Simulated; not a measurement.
The system is MgCdS2.

```
Cd S Mg
1.0
     3.80768    0.00000    0.00000
     0.00000    3.80768    0.00000
     0.00000    0.00000    5.38570
Cd S Mg
1 2 1
Cartesian
  0.0000 0.0000 0.0000
  1.9038 1.9038 0.0000
  0.0000 0.0000 2.6929
  1.9038 1.9038 2.6929
```

The cell comes from a database or a generator and needn't be the stable form of this composition.

* Program: an electronic-structure code
* Task: single point
* Functional: PBEsol
* Potentials or basis: built-in PAW
* Cutoff: 420 eV (not typed: the program's choice for these potentials)
* k mesh: 7 × 7 × 5
* Occupations: fermi-dirac, width 0.05 eV
* Spin: no spin polarisation

On this cell: pressure -3.1 GPa; largest force under 0.003 eV/Å; band gap on the k mesh 0.68 eV, indirect (least direct gap 1.27 eV).

The same run follows on a disturbed copy (atoms moved at random, drawn with an rms of 0.05 Å):

```
CELL_PARAMETERS angstrom
3.80768 0.00000 0.00000
0.00000 3.80768 0.00000
0.00000 0.00000 5.38570
ATOMIC_POSITIONS crystal
Cd 0.00410 0.99131 0.00424
S 0.49311 0.50764 0.00070
S 0.99878 0.99692 0.49120
Mg 0.49961 0.48946 0.50569
```

Q: What changes?

A: The energy moves by +4.7 meV/atom; pressure -2.9 GPa; largest force 0.331 eV/Å; band gap on the k mesh 0.70 eV, indirect (least direct gap 1.28 eV).

Forces in eV/Å, atoms in the order of the input:
```
Cd  -0.100  0.139 -0.167
S    0.129 -0.201 -0.117
S   -0.028  0.022  0.329
Mg  -0.001  0.040 -0.045
```

Stress tensor (GPa, compression positive):
```
-2.99 -0.16 -0.03
-0.16 -3.01  0.04
-0.03  0.04 -2.82
```

Caveats: odd divisions of the mesh miss points on the zone boundary, where band edges often lie, so the gap on the mesh can be too wide; the PAW data sets come from PBE, with cores solved anew for the run's functional, which leaves a small shift of forces and pressure.

A k mesh can miss the band edges.

Timing: of two timed runs behind this (PBEsol single point; inputs of 4 atoms), the shorter took 2 s of wall time and the longer 11 s, on one thread of Intel Xeon at 2.3 GHz. Launch command: `dft run input.yaml --threads 1 --pin off --max-ram 3584MiB --backend cpu --events-out ev --progress --plain --runs-dir out`. The hosts were shared, so the times are rough. The program was a development build.
